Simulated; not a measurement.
# BN₃H₆: one molecule under many settings

Aim: run BN₃H₆ under a spread of inputs, and see what each costs and gives.

Program: an electronic-structure code, Gaussian basis. Level of theory: the settings change from run to run. These are calculated values, not measurements.

**1. The relaxed structure**

The structure was relaxed beforehand with PBE0-D4 in a triple-zeta def2 set.

SMILES `NB(N)N`, 10 atoms, charge 0, spin multiplicity 1.

Atoms are counted from 1 here; the program's logs count them from 0.

Bond lengths: N1–B2 1.427 Å, N1–H5 1.003 Å, N1–H6 1.003 Å, B2–N3 1.426 Å, B2–N4 1.426 Å, N3–H7 1.002 Å, N3–H8 1.002 Å, N4–H9 1.002 Å, N4–H10 1.002 Å. Angles: B2–N1–H5 122.5°, B2–N1–H6 122.6°, H5–N1–H6 113.1°, N1–B2–N3 119.9°, N1–B2–N4 120.1°, N3–B2–N4 120.0°, B2–N3–H7 122.8°, B2–N3–H8 122.9°, H7–N3–H8 113.4°, B2–N4–H9 123.1°, B2–N4–H10 123.1°, H9–N4–H10 113.5°.

**2. BLYP/cc-pVTZ-DK**

Set apart from the defaults: atoms shaken by 0.15 Å, high accuracy.

File in.yaml:

```yaml
crystal:
  periodic: [false, false, false]
  atoms:
    - {symbol: N, position_ang: [-1.429343, 0.146124, -0.390547]}
    - {symbol: B, position_ang: [-0.041346, -0.051426, -0.102263]}
    - {symbol: N, position_ang: [0.694623, -1.294845, 0.081012]}
    - {symbol: N, position_ang: [0.810148, 1.079428, 0.231282]}
    - {symbol: H, position_ang: [-1.679677, -0.580135, -0.974219]}
    - {symbol: H, position_ang: [-1.183864, 1.210095, -0.557585]}
    - {symbol: H, position_ang: [-0.191168, -2.283029, -0.169182]}
    - {symbol: H, position_ang: [0.930443, -1.709486, 0.621344]}
    - {symbol: H, position_ang: [0.675381, 2.114756, 0.122672]}
    - {symbol: H, position_ang: [1.718056, 0.836050, 0.916804]}
basis:
  gaussian: {orbitals: cc-pVTZ-DK}
hamiltonian: {xc: {name: BLYP}}
accuracy: high
output: {forces: true}
```

Run with:

```console
dft run in.yaml --threads 2 --pin off --events-out ev --progress --plain --max-ram 32768MiB --backend cpu
```

Log (excerpt; [...] marks lines left out):

```text
Functional definition: BLYP
  name "BLYP"
  cite "Becke, Phys. Rev. A 38, 3098 (1988) doi:10.1103/PhysRevA.38.3098"
  cite "Lee, Yang & Parr, Phys. Rev. B 37, 785 (1988) doi:10.1103/PhysRevB.37.785"
[...]
3717 factors; integrals over basis functions are off by at most 1.2e-8 eV
[...]
mean field -5243.10067671 eV, -192.6803959680 hartree, gradient 4.8e-8 eV, S^2 0.000000; 0 other end points of the search recorded, 0 dependent functions left out
[...]
reference -5243.10073232 eV, -192.6803980115 hartree; 16, 16 occupied and 188, 188 virtual orbitals, 3717 factors
Total energy: -5243.10073232 eV, -192.6803980115 hartree
Relativity: scalar
Atom 0 at    -1.429343     0.146124    -0.390547 Å, force     3.029136     3.855252     2.057260 eV/Å
Atom 1 at    -0.041346    -0.051426    -0.102263 Å, force     2.266295    -0.189205     2.518779 eV/Å
Atom 2 at     0.694623    -1.294845     0.081012 Å, force   -16.521428    15.246539   -28.864941 eV/Å
Atom 3 at     0.810148     1.079428     0.231282 Å, force     2.940374     0.510059     2.098391 eV/Å
Atom 4 at    -1.679677    -0.580135    -0.974219 Å, force    -1.671700    -0.853153    -2.561002 eV/Å
Atom 5 at    -1.183864     1.210095    -0.557585 Å, force    -2.603332    -2.318925    -1.059356 eV/Å
Atom 6 at    -0.191168    -2.283029    -0.169182 Å, force     2.675127     3.308388     0.286048 eV/Å
Atom 7 at     0.930443    -1.709486     0.621344 Å, force    12.899304   -19.195507    27.788691 eV/Å
Atom 8 at     0.675381     2.114756     0.122672 Å, force     0.026678    -1.444195     0.275648 eV/Å
Atom 9 at     1.718056     0.836050     0.916804 Å, force    -3.040455     1.080748    -2.539517 eV/Å
Dipole moment:     0.024060     0.068242     0.042638 e Å
```

It took 26 s on 2 threads, shared host; peak memory 1 GiB.

Largest force 36.587 eV/Å, dipole 0.40 D.

**3. SPW92/def2-SVP**

This run has unrestricted orbitals, atoms shaken by 0.15 Å, a grid of angular degree 11, the search for lower states set to full.

File in.yaml:

```yaml
crystal:
  periodic: [false, false, false]
  atoms:
    - {symbol: N, position_ang: [-1.100354, -0.019788, -0.683549]}
    - {symbol: B, position_ang: [-0.048429, 0.323652, -0.104947]}
    - {symbol: N, position_ang: [0.486367, -1.212277, 0.368016]}
    - {symbol: N, position_ang: [1.170737, 1.160762, 0.691010]}
    - {symbol: H, position_ang: [-1.618534, -0.360767, -1.170888]}
    - {symbol: H, position_ang: [-1.455696, 1.357248, -0.907064]}
    - {symbol: H, position_ang: [-0.159089, -2.282124, -0.226949]}
    - {symbol: H, position_ang: [1.174635, -1.774857, 0.566227]}
    - {symbol: H, position_ang: [0.921117, 2.129862, 0.447074]}
    - {symbol: H, position_ang: [1.592707, 0.670747, 1.079406]}
basis:
  gaussian: {orbitals: def2-SVP, final_grid: {core_spheres: 5, valence_spheres: 4, degree: 11}}
magnetization: {spin_polarized: true, initial_magnetization: 0}
hamiltonian: {xc: {name: SPW92}}
scf: {lower_state_search: full}
```

The command is unchanged.

Log:

```text
Functional definition: SPW92
  name "SPW92"
  cite "Dirac, Proc. Camb. Phil. Soc. 26, 376 (1930) doi:10.1017/S0305004100016108"
  cite "Slater, Phys. Rev. 81, 385 (1951) doi:10.1103/PhysRev.81.385"
  cite "Perdew & Wang, Phys. Rev. B 45, 13244 (1992) doi:10.1103/PhysRevB.45.13244"
  exchange = slater_x
  correlation = pw_c
1018 factors; their error is unknown
mean field evaluation 1: about -5157.4885 eV, gradient 8.0e1 eV
mean field evaluation 2: about -5029.6636 eV, gradient 1.5e2 eV
mean field evaluation 4: about -5183.6503 eV, gradient 1.7e1 eV
mean field evaluation 8: about -5185.2164 eV, gradient 1.2e-1 eV
mean field evaluation 16: about -5185.2044 eV, gradient 2.4e-3 eV
mean field evaluation 32: about -5134.4233 eV, gradient 6.5e1 eV
mean field evaluation 64: about -5181.3160 eV, gradient 1.5e1 eV
mean field -5185.20442594 eV, -190.5527479955 hartree, gradient 2.0e-5 eV, S^2 0.000000; 4 other end points of the search recorded, 0 dependent functions left out
reference -5185.20444219 eV, -190.5527485925 hartree; 16, 16 occupied and 70, 70 virtual orbitals, 1018 factors
Total energy: -5185.20444219 eV, -190.5527485925 hartree
```

Run time: 4.3 s. Hardware: 2 threads, shared host.

⟨S²⟩ 0.000.

**4. r2SCAN50/6-31G**

This run has atoms shaken by 0.08 Å, D3(BJ) dispersion.

File in.yaml:

```yaml
crystal:
  periodic: [false, false, false]
  atoms:
    - {symbol: N, position_ang: [-1.253775, 0.476102, -0.720763]}
    - {symbol: B, position_ang: [-0.032259, 0.121528, 0.019446]}
    - {symbol: N, position_ang: [0.243786, -1.485780, 0.003054]}
    - {symbol: N, position_ang: [0.894899, 1.000315, 0.588956]}
    - {symbol: H, position_ang: [-1.853123, -0.249273, -1.199944]}
    - {symbol: H, position_ang: [-1.393061, 1.323956, -0.818280]}
    - {symbol: H, position_ang: [-0.473433, -2.038288, -0.133823]}
    - {symbol: H, position_ang: [1.161842, -1.615582, 0.686941]}
    - {symbol: H, position_ang: [0.710790, 2.030244, 0.363857]}
    - {symbol: H, position_ang: [1.579490, 0.833780, 0.984216]}
basis:
  gaussian: {orbitals: 6-31G}
hamiltonian: {xc: {name: r2SCAN50}, dispersion: d3bj}
```

Same command.

Log (excerpt; [...] marks lines left out):

```text
Warning: the engine holds no damping parameters fitted to this dispersion correction and functional, so the run takes those fitted to r2scan50 beside the three-body term, which d3bj leaves out (hamiltonian.dispersion, under Limitations)
Functional definition: r2SCAN50
  name "r2SCAN50"
  cite "Bursch, Neugebauer, Ehlert & Grimme, J. Chem. Phys. 156, 134105 (2022) doi:10.1063/5.0086040"
  cite "Furness, Kaplan, Ning, Perdew & Sun, J. Phys. Chem. Lett. 11, 8208 (2020) doi:10.1021/acs.jpclett.0c02405"
  cite "Furness, Kaplan, Ning, Perdew & Sun, J. Phys. Chem. Lett. 11, 9248 (2020) doi:10.1021/acs.jpclett.0c03077"
  parent r2scan
[...]
714 factors; integrals over basis functions are off by at most 2.0e-4 eV
[...]
mean field -5237.93932410 eV, -192.4907197579 hartree, gradient 1.0e-5 eV, S^2 0.000000; 0 other end points of the search recorded, 0 dependent functions left out
reference -5237.93932747 eV, -192.4907198818 hartree; 16, 16 occupied and 32, 32 virtual orbitals, 714 factors
Total energy: -5237.99156982 eV, -192.4926397527 hartree
```

It took 2.4 s on 2 threads, shared host.

**5. revPBE0/def2-TZVP**

Set apart from the defaults: multiplicity 3, a point charge of 0.50 e beside it, high accuracy.

File in.yaml:

```yaml
crystal:
  periodic: [false, false, false]
  atoms:
    - {symbol: N, position_ang: [-1.182686, 0.390432, -0.680636]}
    - {symbol: B, position_ang: [0.008482, -0.006062, -0.001727]}
    - {symbol: N, position_ang: [0.315096, -1.391284, 0.145257]}
    - {symbol: N, position_ang: [0.891803, 0.980479, 0.526266]}
    - {symbol: H, position_ang: [-1.744409, -0.254996, -1.203464]}
    - {symbol: H, position_ang: [-1.397616, 1.349514, -0.878716]}
    - {symbol: H, position_ang: [-0.328431, -2.118942, -0.102319]}
    - {symbol: H, position_ang: [1.110947, -1.721948, 0.657135]}
    - {symbol: H, position_ang: [0.723082, 1.965218, 0.446950]}
    - {symbol: H, position_ang: [1.686734, 0.756391, 1.094053]}
basis:
  gaussian: {orbitals: def2-TZVP, point_charges: [{charge: 0.50, position_ang: [4.348, 0.478, 0.544]}]}
magnetization: {spin_polarized: true, initial_magnetization: 2}
hamiltonian: {xc: {name: revPBE0}}
accuracy: high
output: {forces: true}
```

Launched as before.

Log (excerpt; [...] marks lines left out):

```text
Functional definition: revPBE0
  name "revPBE0"
  cite "Zhang & Yang, Phys. Rev. Lett. 80, 890 (1998) doi:10.1103/PhysRevLett.80.890"
  cite "Adamo & Barone, J. Chem. Phys. 110, 6158 (1999) doi:10.1063/1.478522"
  cite "Perdew, Burke & Ernzerhof, Phys. Rev. Lett. 77, 3865 (1996) doi:10.1103/PhysRevLett.77.3865"
[...]
2956 factors; integrals over basis functions are off by at most 4.5e-9 eV
[...]
mean field -5241.85682284 eV, -192.6346851814 hartree, gradient 3.9e-8 eV, S^2 2.010812; 2 other end points of the search recorded, 0 dependent functions left out
[...]
reference -5241.85682670 eV, -192.6346853230 hartree; 17, 15 occupied and 143, 145 virtual orbitals, 2956 factors
Total energy: -5241.85682670 eV, -192.6346853230 hartree
Atom 0 at    -1.182686     0.390432    -0.680636 Å, force     0.639701     0.289673     0.209818 eV/Å
Atom 1 at     0.008482    -0.006062    -0.001727 Å, force    -1.654546    -1.716093    -1.229416 eV/Å
Atom 2 at     0.315096    -1.391284     0.145257 Å, force     0.173487     0.677445     0.267718 eV/Å
Atom 3 at     0.891803     0.980479     0.526266 Å, force    -1.353315     0.343206    -0.386736 eV/Å
Atom 4 at    -1.744409    -0.254996    -1.203464 Å, force    -0.189546    -0.184450    -0.020342 eV/Å
Atom 5 at    -1.397616     1.349514    -0.878716 Å, force    -0.053718     0.168864     0.005265 eV/Å
Atom 6 at    -0.328431    -2.118942    -0.102319 Å, force    -0.235745    -0.171547    -0.193179 eV/Å
Atom 7 at     1.110947    -1.721948     0.657135 Å, force     0.389010     0.084194     0.236805 eV/Å
Atom 8 at     0.723082     1.965218     0.446950 Å, force    -0.320405     1.351249    -0.188011 eV/Å
Atom 9 at     1.686734     0.756391     1.094053 Å, force     3.006834    -0.840944     1.119857 eV/Å
Dipole moment:    -1.133729    -0.170812    -0.634505 e Å
```

It took 36 s on 2 threads, shared host; peak memory 0.86 GiB.

Largest force 3.317 eV/Å, dipole 6.29 D, ⟨S²⟩ 2.011.

**6. wB97/STO-3G**

Options: multiplicity 3, restricted open-shell orbitals, atoms shaken by 0.15 Å.

File in.yaml:

```yaml
crystal:
  periodic: [false, false, false]
  atoms:
    - {symbol: N, position_ang: [-1.093872, 0.515420, -0.593075]}
    - {symbol: B, position_ang: [-0.017575, -0.009982, -0.085620]}
    - {symbol: N, position_ang: [0.316982, -1.422178, 0.179888]}
    - {symbol: N, position_ang: [1.118815, 0.979232, 0.338166]}
    - {symbol: H, position_ang: [-1.715185, -0.113366, -1.234089]}
    - {symbol: H, position_ang: [-1.289374, 1.124250, -0.912188]}
    - {symbol: H, position_ang: [-0.195202, -2.175257, 0.235094]}
    - {symbol: H, position_ang: [1.207345, -1.664504, 0.603612]}
    - {symbol: H, position_ang: [0.823474, 2.075179, 0.426770]}
    - {symbol: H, position_ang: [1.659718, 0.888363, 1.128350]}
basis:
  gaussian: {orbitals: STO-3G}
magnetization: {spin_polarized: false, initial_magnetization: 2}
hamiltonian: {xc: {name: wB97}}
```

Same command.

Log (excerpt; [...] marks lines left out):

```text
Functional definition: wB97
  name "wB97"
  cite "Chai & Head-Gordon, J. Chem. Phys. 128, 084106 (2008) doi:10.1063/1.2834918"
  cite "Becke, J. Chem. Phys. 107, 8554 (1997) doi:10.1063/1.475007"
[...]
  # The coefficients of nought are those of the uniform gas.
[...]
      + integral(e_c_pw_opposite_spin*poly(b97_u_opposite, 1, cos1, cos2, cos3, cos4))
354 factors; integrals over basis functions are off by at most 7.3e-5 eV
151 factors; integrals over basis functions are off by at most 3.6e-6 eV
[...]
mean field -5162.72609350 eV, -189.7266845146 hartree, gradient 3.5e-5 eV, S^2 2.000000; 2 other end points of the search recorded, 0 dependent functions left out
reference -5162.72608793 eV, -189.7266843100 hartree; 17, 15 occupied and 9, 11 virtual orbitals, 354 factors
Total energy: -5162.72608793 eV, -189.7266843100 hartree
```

Wall time 6 s (2 threads, shared host).

(Continued in part 2 of 2.)
